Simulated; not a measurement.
# Nb3Pb: one candidate structure, part 3 of 3

Where does Nb3Pb go from the start given, structure reported for this formula (Pm-3n, No. 223)?

DFT PBE, scalar-relativistic, plane waves, PAW. The steps go on from the part before.

**4. Relaxing cell and atoms**

Contents of input.yaml:

```yaml
crystal:
  lattice:
    - [5.3695610033, 0.0, 0.0]
    - [0.0, 5.3695610033, 0.0]
    - [0.0, 0.0, 5.3695610033]
  atoms:
    - { symbol: Nb, position: [0.25, 0.0, 0.5] }
    - { symbol: Nb, position: [0.5, 0.75, 0.0] }
    - { symbol: Nb, position: [0.75, 0.0, 0.5] }
    - { symbol: Nb, position: [0.5, 0.25, 0.0] }
    - { symbol: Nb, position: [0.0, 0.5, 0.75] }
    - { symbol: Nb, position: [0.0, 0.5, 0.25] }
    - { symbol: Pb, position: [0.0, 0.0, 0.0] }
    - { symbol: Pb, position: [0.5, 0.5, 0.5] }
basis:
  ecutwfc: 420
kpoints:
  mp_grid: { grid: [8, 8, 8] }
hamiltonian:
  xc: pbe
scf:
  occupations: { method: gaussian, width: 0.1 }
output:
  forces: true
  stress: true
  eigenvalues: true
relax:
  adjacent_minimum: "off"
  f_tol: 0.01
  max_steps: 80
  cell: { stress_tol: 0.05 }
```

Run with:

```sh
$ dft run input.yaml --threads 1 --pin off --max-ram 2560MiB --backend cpu --events-out ev --progress --plain --runs-dir out
```

Standard output:

```text
Warning: RAYON_NUM_THREADS=1 ignored (pool sized by the plan → 1); use --threads N
Engine: dft, aarch64-unknown-linux-gnu
Pseudopotentials: kind: paw
Pseudopotential: Nb, paw, valence charge 13, recommended cutoff 420 eV (normal), Nb.paw
Pseudopotential: Pb, paw, valence charge 14, recommended cutoff 420 eV (normal), Pb.paw
Functional definition: PBE
  parameter kappa = 0.804
  parameter beta = 0.06672455060314922
  exchange = pbe_x(kappa = kappa, mu = beta*pi^2/3)
  correlation = pbe_c(beta = beta)
Crystal: 8 atoms, lattice volume = 154.816 Å³
Basis set: ecut = 420 eV, 2969 PW (Γ), exchange–correlation on 72×72×72 points (8 copies of the dense FFT grid, shifted against one another)
Bands: 64, of which v1, the nominal top of the filled ones, is band 53 counted from 1 (52 counted from 0)
Symmetry: 48 space group operations
Space group: Pm-3n (ITA 223), of the structure as read, at distance tolerance 5.4e-5 Å
k-points: 35 of 512
Non-local potential: Nb, projectors of the file, l = 0: 3, l = 1: 2, l = 2: 2, l = 3: 1
Non-local potential: Pb, projectors of the file, l = 0: 2, l = 1: 2, l = 2: 2, l = 3: 2
PAW form: soft (Blöchl's): semilocal exchange-correlation on the pseudo side does not see the compensation charge
PAW one-centre angular grid: Nb, 590 points (default); XC on 64 Gauss nodes
PAW one-centre angular grid: Pb, 590 points (default); XC on 64 Gauss nodes
Initial density: superposition of atomic densities (neutral atoms: chi_scale 0, normalization atom), corrected by the library's trained network
Initial wavefunctions: pseudopotential atomic-orbital guess
Functional: x = pbe(κ = 0.804, μ = 0.2195149727645171), c = pbe(β = 0.06672455060314922)
SCF iter   1: F=—  HF=-51125.668558 eV  |F-HF|=—  |Δ(HF+E_count)|=         —  Δρ=4.39e-3  dr2=2.88e-2  ethr=1.77e-3  ⟨swp⟩=5.7  Hψ=8871  notcnv=0
preconditioner: auto → Kerker (q_TF=auto, 2.561 Å⁻¹)  [metal: Δε(μ)=0.010 eV  Ē_g=9.386 eV  σ=0.100 eV  W_gap=0.06  n_scr=32 (ndim 8)  ℏωp=22.7 eV  f_vac=0.000  D(μ)=13.64/eV (n_scr^D=170)]
SCF iter   2: F=—  HF=-51125.664376 eV  |F-HF|=—  |Δ(HF+E_count)|=   4.18e-3  Δρ=2.49e-3  dr2=9.49e-3  ethr=2.72e-5  ⟨swp⟩=2.0  Hψ=2777  notcnv=0
SCF iter   3: F=—  HF=-51125.661911 eV  |F-HF|=—  |Δ(HF+E_count)|=   2.47e-3  Δρ=3.37e-4  dr2=1.24e-4  ethr=8.96e-6  ⟨swp⟩=2.2  Hψ=2884  notcnv=0
SCF iter   4: F=—  HF=-51125.661917 eV  |F-HF|=—  |Δ(HF+E_count)|=   6.67e-6  Δρ=5.98e-5  dr2=4.95e-6  ethr=1.17e-7  ⟨swp⟩=2.2  Hψ=3539  notcnv=0
SCF iter   5: F=—  HF=-51125.662178 eV  |F-HF|=—  |Δ(HF+E_count)|=   2.61e-4  Δρ=1.06e-5  dr2=2.70e-7  ethr=4.67e-9  ⟨swp⟩=2.0  Hψ=2746  notcnv=0
SCF iter   6: F=-51125.662178 eV  HF=-51125.662178 eV  |F-HF|=9.20e-9  |Δ(HF+E_count)|=   7.51e-8  Δρ=2.31e-6  dr2=1.44e-8  ethr=9.43e-11  ⟨swp⟩=10.3  Hψ=9481  notcnv=0
SCF 1 converged in 6 iterations: F = -51125.662178 eV  dr2 = 1.44e-8
relax step   1: F+E_penalty+E_count = -51125.66217782 eV  Δ(F+E_penalty+E_count) = +0.000e0 eV  max|allowed force component| = 3.348e-17 eV/Å  Δτ_max = 0.0000 Å  P = +0.122 GPa  Ω = 154.816 Å³  (6 SCF iters, dr2 threshold 1.00e-7 eV, accepted)
Crystal: 8 atoms, lattice volume = 155.292 Å³
Initial density: handed on by an earlier stage of this run
Initial wavefunctions: those handed on with the density
iter 1 solved again at ethr=5.04e-8 eV; its pass at ethr=3.10e-3 eV (dr2=5.35e-5 eV) is discarded
SCF iter   1: F=—  HF=-51125.661523 eV  |F-HF|=—  |Δ(HF+E_count)|=         —  Δρ=1.74e-4  dr2=8.52e-5  ethr=5.04e-8  ⟨swp⟩=3.0  Hψ=10780  notcnv=0
preconditioner: auto → Kerker (q_TF=auto, 2.560 Å⁻¹)  [metal: Δε(μ)=0.011 eV  Ē_g=9.362 eV  σ=0.100 eV  W_gap=0.06  n_scr=32 (ndim 8)  ℏωp=22.7 eV  f_vac=0.000  D(μ)=13.97/eV (n_scr^D=170)]
SCF iter   2: F=—  HF=-51125.661774 eV  |F-HF|=—  |Δ(HF+E_count)|=   2.51e-4  Δρ=1.05e-4  dr2=3.12e-5  ethr=5.04e-8  ⟨swp⟩=2.0  Hψ=2522  notcnv=0
SCF iter   3: F=—  HF=-51125.661762 eV  |F-HF|=—  |Δ(HF+E_count)|=   1.17e-5  Δρ=1.96e-5  dr2=9.17e-7  ethr=2.95e-8  ⟨swp⟩=2.0  Hψ=2992  notcnv=0
iter 4 did not close the SCF: its close was put off for the readings that it lacked (scf_convergence_deferred on its scf_iter line)
SCF iter   4: F=-51125.661762 eV  HF=-51125.661762 eV  |F-HF|=4.42e-9  |Δ(HF+E_count)|=   3.05e-7  Δρ=2.56e-6  dr2=1.09e-8  ethr=8.65e-10  ⟨swp⟩=2.4  Hψ=3486  notcnv=0
iter 5 did not close the SCF: its close was put off for the readings that it lacked (scf_convergence_deferred on its scf_iter line)
SCF iter   5: F=-51125.661762 eV  HF=-51125.661762 eV  |F-HF|=1.16e-10  |Δ(HF+E_count)|=   2.79e-9  Δρ=7.41e-7  dr2=7.43e-10  ethr=1.03e-11  ⟨swp⟩=2.1  Hψ=3069  notcnv=0
SCF iter   6: F=-51125.661762 eV  HF=-51125.661762 eV  |F-HF|=7.28e-12  |Δ(HF+E_count)|=  3.64e-11  Δρ=1.93e-7  dr2=3.74e-11  ethr=1.00e-12  ⟨swp⟩=2.5  Hψ=5576  notcnv=0
SCF 2 converged in 6 iterations: F = -51125.661762 eV  dr2 = 3.74e-11
relax step   2: F+E_penalty+E_count = -51125.66176199 eV  Δ(F+E_penalty+E_count) = +4.158e-4 eV  max|allowed force component| = 5.435e-17 eV/Å  Δτ_max = 0.0000 Å  P = -0.349 GPa  Ω = 155.292 Å³  energy of the carried Pulay correction = -7.687e-5 eV  (6 SCF iters, dr2 threshold 3.73e-8 eV, rejected (line search))
Crystal: 8 atoms, lattice volume = 154.939 Å³
iter 1 solved again at ethr=2.78e-8 eV; its pass at ethr=3.10e-3 eV (dr2=2.95e-5 eV) is discarded
SCF iter   1: F=—  HF=-51125.661957 eV  |F-HF|=—  |Δ(HF+E_count)|=         —  Δρ=1.30e-4  dr2=4.75e-5  ethr=2.78e-8  ⟨swp⟩=3.0  Hψ=10774  notcnv=0
preconditioner: auto → Kerker (q_TF=auto, 2.561 Å⁻¹)  [metal: Δε(μ)=0.009 eV  Ē_g=9.360 eV  σ=0.100 eV  W_gap=0.05  n_scr=32 (ndim 8)  ℏωp=22.7 eV  f_vac=0.000  D(μ)=13.95/eV (n_scr^D=170)]
SCF iter   2: F=—  HF=-51125.662213 eV  |F-HF|=—  |Δ(HF+E_count)|=   2.56e-4  Δρ=7.83e-5  dr2=1.74e-5  ethr=2.78e-8  ⟨swp⟩=2.0  Hψ=2531  notcnv=0
SCF iter   3: F=—  HF=-51125.662206 eV  |F-HF|=—  |Δ(HF+E_count)|=   7.23e-6  Δρ=1.46e-5  dr2=5.08e-7  ethr=1.65e-8  ⟨swp⟩=2.0  Hψ=3000  notcnv=0
SCF iter   4: F=—  HF=-51125.662205 eV  |F-HF|=—  |Δ(HF+E_count)|=   8.72e-7  Δρ=1.89e-6  dr2=5.96e-9  ethr=4.79e-10  ⟨swp⟩=2.5  Hψ=3633  notcnv=0
SCF iter   5: F=—  HF=-51125.662205 eV  |F-HF|=—  |Δ(HF+E_count)|=   1.34e-9  Δρ=5.62e-7  dr2=4.10e-10  ethr=5.62e-12  ⟨swp⟩=2.1  Hψ=3065  notcnv=0
SCF iter   6: F=-51125.662205 eV  HF=-51125.662205 eV  |F-HF|=7.28e-12  |Δ(HF+E_count)|=  3.64e-11  Δρ=1.39e-7  dr2=1.94e-11  ethr=1.00e-12  ⟨swp⟩=5.4  Hψ=7727  notcnv=0
SCF 3 converged in 6 iterations: F = -51125.662205 eV  dr2 = 1.94e-11
relax step   3: F+E_penalty+E_count = -51125.66220464 eV  Δ(F+E_penalty+E_count) = -2.683e-5 eV  max|allowed force component| = 4.978e-17 eV/Å  Δτ_max = 0.0000 Å  P = -0.000 GPa  Ω = 154.939 Å³  energy of the carried Pulay correction = -1.990e-5 eV  (6 SCF iters, accepted)
Initial wavefunctions: pseudopotential atomic-orbital guess (no wavefunctions were taken with the density)
iter 1 solved again at ethr=2.30e-8 eV; its pass at ethr=3.10e-3 eV (dr2=2.44e-5 eV) is discarded
SCF iter   1: F=—  HF=-51125.661964 eV  |F-HF|=—  |Δ(HF+E_count)|=         —  Δρ=1.16e-6  dr2=4.49e-10  ethr=2.30e-8  ⟨swp⟩=4.2  Hψ=15201  notcnv=0
eigensolver tolerance schedule: the retry pair's looser diagonalisation over-reported the residual by 54272.61 of it (diagonalisation noise at 0.67 of the residual, at the tolerance the schedule requests for it); recorded, not acted on — ethr = c·dr2/N_el stays at c = 1.0e-1
preconditioner: auto → Kerker (q_TF=auto, 2.561 Å⁻¹)  [metal: Δε(μ)=0.009 eV  Ē_g=9.364 eV  σ=0.100 eV  W_gap=0.05  n_scr=32 (ndim 8)  ℏωp=22.7 eV  f_vac=0.000  D(μ)=13.95/eV (n_scr^D=170)]
SCF iter   2: F=—  HF=-51125.662224 eV  |F-HF|=—  |Δ(HF+E_count)|=   2.60e-4  Δρ=8.26e-7  dr2=1.67e-10  ethr=1.00e-12  ⟨swp⟩=4.3  Hψ=6365  notcnv=0
iter 3 did not close the SCF: its close was put off for the readings that it lacked (scf_convergence_deferred on its scf_iter line)
SCF iter   3: F=-51125.662224 eV  HF=-51125.662224 eV  |F-HF|=7.28e-12  |Δ(HF+E_count)|=  8.73e-11  Δρ=3.52e-7  dr2=3.24e-11  ethr=1.00e-12  ⟨swp⟩=1.0  Hψ=2240  notcnv=0
iter 4 did not close the SCF: its close was put off for the readings that it lacked (scf_convergence_deferred on its scf_iter line)
SCF iter   4: F=-51125.662224 eV  HF=-51125.662224 eV  |F-HF|=7.28e-12  |Δ(HF+E_count)|=  2.91e-11  Δρ=7.76e-8  dr2=2.36e-12  ethr=1.00e-12  ⟨swp⟩=1.0  Hψ=2240  notcnv=0
iter 5 did not close the SCF: its close was put off for the readings that it lacked (scf_convergence_deferred on its scf_iter line)
SCF iter   5: F=-51125.662224 eV  HF=-51125.662224 eV  |F-HF|=1.46e-11  |Δ(HF+E_count)|=  1.46e-11  Δρ=3.23e-8  dr2=4.55e-13  ethr=1.00e-12  ⟨swp⟩=1.0  Hψ=2240  notcnv=0
iter 6 did not close the SCF: its close was put off for the readings that it lacked (scf_convergence_deferred on its scf_iter line)
SCF iter   6: F=-51125.662224 eV  HF=-51125.662224 eV  |F-HF|=7.28e-12  |Δ(HF+E_count)|=  7.28e-12  Δρ=1.11e-8  dr2=5.24e-14  ethr=1.00e-12  ⟨swp⟩=1.0  Hψ=2240  notcnv=0
SCF iter   7: F=-51125.662224 eV  HF=-51125.662224 eV  |F-HF|=0.00e0  |Δ(HF+E_count)|=  3.64e-11  Δρ=3.98e-9  dr2=6.03e-15  ethr=1.00e-12  ⟨swp⟩=3.2  Hψ=6092  notcnv=0
SCF 4 converged in 7 iterations: F = -51125.662224 eV  dr2 = 6.03e-15
relax step   4: F+E_penalty+E_count = -51125.66222399 eV  Δ(F+E_penalty+E_count) = -1.935e-5 eV  max|allowed force component| = 4.163e-17 eV/Å  Δτ_max = 0.0000 Å  P = -0.000 GPa  Ω = 154.939 Å³  stress off target by 4.56e-4 GPa  SCF on the basis re-selected at this cell (its energy is not comparable with the rows above)  (7 SCF iters)
basis re-selected at this cell: Δ(F+E_penalty+E_count) = -1.935e-5 eV, ΔP = -0.000 GPa vs the last step (what re-selecting the basis moved, of the pressure what is left beyond the Pulay correction that the steps carried, after the strain that the cell walked since its last selection, with what the two solves' SCF thresholds leave and, on support functions, any second-order correction that the steps lacked; it is no measure of the basis error at this ecutwfc). This SCF's stress stands 4.56e-4 GPa from its target on what of the cell is left free (relax.cell.stress_tol is 5.00e-2 GPa) and its largest allowed force component is 4.16e-17 eV/Å (relax.f_tol is 1.00e-2 eV/Å): within both
SCF converged after 7 iterations
Free energy (F): -51125.662224 eV
Harris-Foulkes:  -51125.662224 eV  (|F-HF|=0.00e0)
Internal energy: -51125.592464 eV  (E = F + TS)
E sigma→0 (E₀):  -51125.627344 eV
Entropy (-TS):   -0.069760 eV (-8.720 meV/atom)
Fermi energy:    16.959488 eV
--- Per-component energies (eV) ---
  E_band       = -391.620677
  E_kinetic    = 2952.992798
  E_local      = -5883.576585  (includes V_loc(G=0)·N_el)
  E_nonlocal   = 1422.194231
  E_hartree    = 1997.583099
  E_xc         = -1491.531525
  E_vxc        = -1539.891551  (∫ρ·V_xc dr)
  E_paw        = -39266.350306  (= ΣΔE_a)
  E_vpaw       = -1338.505930  (= ΣTr[D̂ρ^β])
  E_aug_tail   = 0.000163  (compensation charges beyond the density's cutoff)
  E_ewald      = -10856.904339
  E_smearing   = -0.069760  (= −TS)
  E_closure    = -0.000000  (closes the sum)
  Σ components = -51125.662224   (vs F -51125.662224, Δ=0.00e0)
--- Forces (eV/Å), atoms counted from 1 ---
  atom   1  Nb    -0.00000000    -0.00000000    -0.00000000
  atom   2  Nb    -0.00000000    -0.00000000    -0.00000000
  atom   3  Nb     0.00000000     0.00000000     0.00000000
  atom   4  Nb     0.00000000     0.00000000     0.00000000
  atom   5  Nb    -0.00000000     0.00000000     0.00000000
  atom   6  Nb     0.00000000    -0.00000000    -0.00000000
  atom   7  Pb     0.00000000     0.00000000     0.00000000
  atom   8  Pb    -0.00000000     0.00000000    -0.00000000
  max |Σ_I F_I| component: 3.26e-17 eV/Å
--- Stress (GPa, compression-positive) ---
       -0.000456      -0.000000      -0.000000
       -0.000000      -0.000456       0.000000
       -0.000000       0.000000      -0.000456
  P = ⅓ Tr σ = -0.0005 GPa (-0.005 kbar)
--- Band table (eV; the first three rows and the last of 35) ---
  k-point 0: bands = ["-37.6924", "-37.6336", "-37.6336", "-37.4461", "-37.4461", "-37.4461", "-14.4938", "-14.4938", "-14.3681", "-13.8906", "-13.8906", "-13.8906", "-13.5861", "-13.5861", "-13.5861", "-13.5707", "-13.5707", "-13.5707", "-13.4897", "-13.4897", "-13.4897", "-12.9281", "-12.9281", "-12.9281", "0.3515", "0.3515", "0.3801", "0.3801", "0.4136", "0.4136", "0.4136", "0.4321", "0.4321", "0.4321", "6.7801", "7.9575", "13.4723", "13.4723", "13.4723", "13.8557", "13.8557", "13.8557", "14.2865", "14.2865", "14.6325", "15.0993", "15.0993", "15.0993", "15.5738", "16.5112", "16.5112", "16.5112", "16.8712", "16.8712", "18.2772", "19.1195", "19.1195", "19.1195", "20.1457", "20.1457", "20.5406", "20.5406", "20.5406", "20.5916"]
  k-point 1: bands = ["-37.6885", "-37.6353", "-37.6283", "-37.4540", "-37.4461", "-37.4461", "-14.4917", "-14.4658", "-14.3477", "-13.8891", "-13.8891", "-13.8769", "-13.6074", "-13.6074", "-13.5826", "-13.5825", "-13.5464", "-13.5464", "-13.4939", "-13.4939", "-13.4934", "-12.9910", "-12.9283", "-12.9283", "0.3516", "0.3543", "0.3784", "0.3803", "0.4121", "0.4121", "0.4141", "0.4298", "0.4298", "0.4312", "6.8520", "7.9414", "13.4910", "13.5069", "13.5069", "13.5090", "13.9017", "13.9017", "14.2130", "14.5387", "14.7955", "15.0556", "15.0962", "15.0962", "15.6227", "16.4986", "16.5375", "16.5375", "16.8955", "16.9070", "18.5255", "19.0617", "19.0817", "19.0817", "19.9486", "20.0142", "20.3659", "20.4024", "20.4024", "20.5204"]
  k-point 2: bands = ["-37.6789", "-37.6400", "-37.6116", "-37.4764", "-37.4461", "-37.4461", "-14.4857", "-14.4443", "-14.2284", "-13.8856", "-13.8856", "-13.8392", "-13.6266", "-13.6266", "-13.6164", "-13.5721", "-13.5214", "-13.5214", "-13.5039", "-13.5023", "-13.5023", "-13.1676", "-12.9287", "-12.9287", "0.3526", "0.3611", "0.3738", "0.3805", "0.4063", "0.4063", "0.4157", "0.4267", "0.4267", "0.4287", "7.0492", "7.8871", "12.9850", "13.2873", "13.5795", "13.5795", "14.0189", "14.0189", "14.4013", "14.9301", "15.0276", "15.1369", "15.1523", "15.1523", "15.7598", "16.4497", "16.5137", "16.5137", "16.8734", "16.9300", "18.6407", "19.0108", "19.0108", "19.1797", "19.6668", "19.7759", "20.0887", "20.0887", "20.0993", "20.2128"]
  k-point 34: bands = ["-37.5509", "-37.5509", "-37.5509", "-37.5509", "-37.5509", "-37.5509", "-13.8377", "-13.8377", "-13.7803", "-13.7803", "-13.7803", "-13.7803", "-13.7803", "-13.7803", "-13.5718", "-13.5718", "-13.5718", "-13.5718", "-13.5718", "-13.5718", "-13.5435", "-13.5435", "-13.5435", "-13.5435", "0.3728", "0.3728", "0.3728", "0.3728", "0.3961", "0.3961", "0.3961", "0.3961", "0.3961", "0.3961", "8.0680", "8.0680", "13.5549", "13.5549", "13.5549", "13.5549", "13.5549", "13.5549", "15.6695", "15.6695", "15.6695", "15.6695", "15.6695", "15.6695", "17.0400", "17.0400", "17.0400", "17.0400", "17.0400", "17.0400", "17.1658", "17.1658", "17.1658", "17.1658", "19.2767", "19.2767", "19.2767", "19.2767", "19.2767", "19.2767"]
--- Relaxed structure (3 steps of the walk, 2 accepted, 1 SCFs on fresh bases) ---
  F+E_penalty+E_count = -51125.66222399 eV   max|allowed force component| = 4.163e-17 eV/Å   (the final SCF, on the basis selected at the relaxed cell)
  cell:  # Å, volume = 154.9392 Å³
    - [5.370983119792069, -6.419766481290786e-35, 0.0]
    - [-3.209883240645393e-35, 5.370983119792069, 0.0]
    - [3.209883240645393e-35, 0.0, 5.370983119792069]
  atoms:
    - { symbol: Nb, position: [0.25, 3.217804885849657e-35, 0.5] }
    - { symbol: Nb, position: [0.5, 0.75, -2.3351269128081733e-38] }
    - { symbol: Nb, position: [0.75, -2.195019298039679e-36, 0.5] }
    - { symbol: Nb, position: [0.5, 0.25, 1.2843198020444931e-36] }
    - { symbol: Nb, position: [4.8541450699999814e-36, 0.5, 0.75] }
    - { symbol: Nb, position: [7.095866906295824e-36, 0.5, 0.25] }
    - { symbol: Pb, position: [3.569825267955488e-36, -3.689500522236908e-36, 7.2388934297053244e-37] }
    - { symbol: Pb, position: [0.5, 0.5, 0.5] }
```

Run time: 92 s. Hardware: 1 thread of Arm Neoverse V1, shared host; peak memory 0.55 GiB.

The steps of the relaxation:

| step | energy from step 1 (eV/cell) | largest force component (eV/Å) | pressure (GPa) | volume (Å³) |
| --- | --- | --- | --- | --- |
| 1 | 0.0000 | 0.0000 | 0.12 | 154.82 |
| 2 | 0.0004 | 0.0000 | -0.35 | 155.29 |
| 3 | 0.0000 | 0.0000 | 0.00 | 154.94 |
| 4 | 0.0000 | 0.0000 | 0.00 | 154.94 |

Step 1 is the start. Step 4 repeats the geometry before it on a plane-wave basis chosen anew for that cell, so its energy need not be comparable with the rows above. Step 2 was tried and not accepted.

|  | before | after | change |
| --- | --- | --- | --- |
| a (Å) | 5.370 | 5.371 | 0.0 % |
| b (Å) | 5.370 | 5.371 | 0.0 % |
| c (Å) | 5.370 | 5.371 | 0.0 % |
| volume (Å³/atom) | 19.35 | 19.37 | +0.1 % |
| shortest distance (Å) | 2.685 | 2.685 | 0.0 % |
| space group (0.01 Å) | Pm-3n | Pm-3n | same |

The run keeps the 48 symmetry operations of the start, so it could not have lowered the symmetry.

**5. Changing settings: mp_grid.grid [4, 4, 4]**

Edit input.yaml of step 4 so:

```diff
@@ -17,3 +17,3 @@
 kpoints:
-  mp_grid: { grid: [8, 8, 8] }
+  mp_grid: { grid: [4, 4, 4] }
 hamiltonian:
@@ -24,4 +24,4 @@
   forces: true
+  eigenvalues: true
   stress: true
-  eigenvalues: true
 relax:
```

Run with:

```sh
$ dft run input.yaml --threads 1 --pin off --max-ram 2560MiB --backend cpu --events-out ev --progress --plain --runs-dir out
```

Standard output, shortened:

```text
Warning: RAYON_NUM_THREADS=1 ignored (pool sized by the plan → 1); use --threads N
[...]
[... 4 set-up lines as earlier in the session ...]
[...]
Crystal: 8 atoms, lattice volume = 154.816 Å³
[...]
  cell:  # Å, volume = 154.8162 Å³
    - [5.3695610033, 0.0, 0.0]
    - [0.0, 5.3695610033, 0.0]
    - [0.0, 0.0, 5.3695610033]
  atoms:
    - { symbol: Nb, position: [0.25, 0.0, 0.5] }
    - { symbol: Nb, position: [0.5, 0.7500000000000001, 0.0] }
    - { symbol: Nb, position: [0.7500000000000001, 0.0, 0.5] }
    - { symbol: Nb, position: [0.5, 0.25, 0.0] }
    - { symbol: Nb, position: [0.0, 0.5, 0.7500000000000001] }
    - { symbol: Nb, position: [0.0, 0.5, 0.25] }
    - { symbol: Pb, position: [0.0, 0.0, 0.0] }
    - { symbol: Pb, position: [0.5, 0.5, 0.5] }
```

Run time: 15 s. Hardware: 1 thread of Arm Neoverse V1, shared host; peak memory 0.42 GiB.

| run | ending | energy change | pressure (GPa) | gap (eV) | force (eV/Å) | cycles | time |
| --- | --- | --- | --- | --- | --- | --- | --- |
| step 4 | converged | 0 | 0.0 | 0.00 | 0.00 | - | 92 s |
| variant | converged | -0.8 meV/atom | 0.0 | 0.00 | 0.00 | - | 15 s |

Changing the k-point mesh moves the energy by -0.8 meV/atom, and the final volume goes from 154.94 to 154.82 Å³. Sampling errors of the energy have no fixed sign. Cost: 15 s against 92 s.

**6. Results**

This closing draws on all 3 parts. Changes of volume or cell count from the first structure of part 1.

Formation energies count from the elements, computed with the same settings in runs not shown here.

| quantity | value |
| --- | --- |
| cell | a = 5.371 Å, b = 5.371 Å, c = 5.371 Å, α = 90.00°, β = 90.00°, γ = 90.00° |
| space group | Pm-3n (No. 223) |
| volume | 19.37 Å³/atom |
| gap on the mesh | none (metal) |
| formation energy from the elements | +0.113 eV/atom |

In words: The space group stayed Pm-3n, and from the first guess the volume went from 18.81 to 19.37 Å³/atom. The formation energy of +0.11 eV/atom is positive, so the elements lie lower than this structure; another structure of the compound can lie lower. The runs treat Pb without spin-orbit coupling.
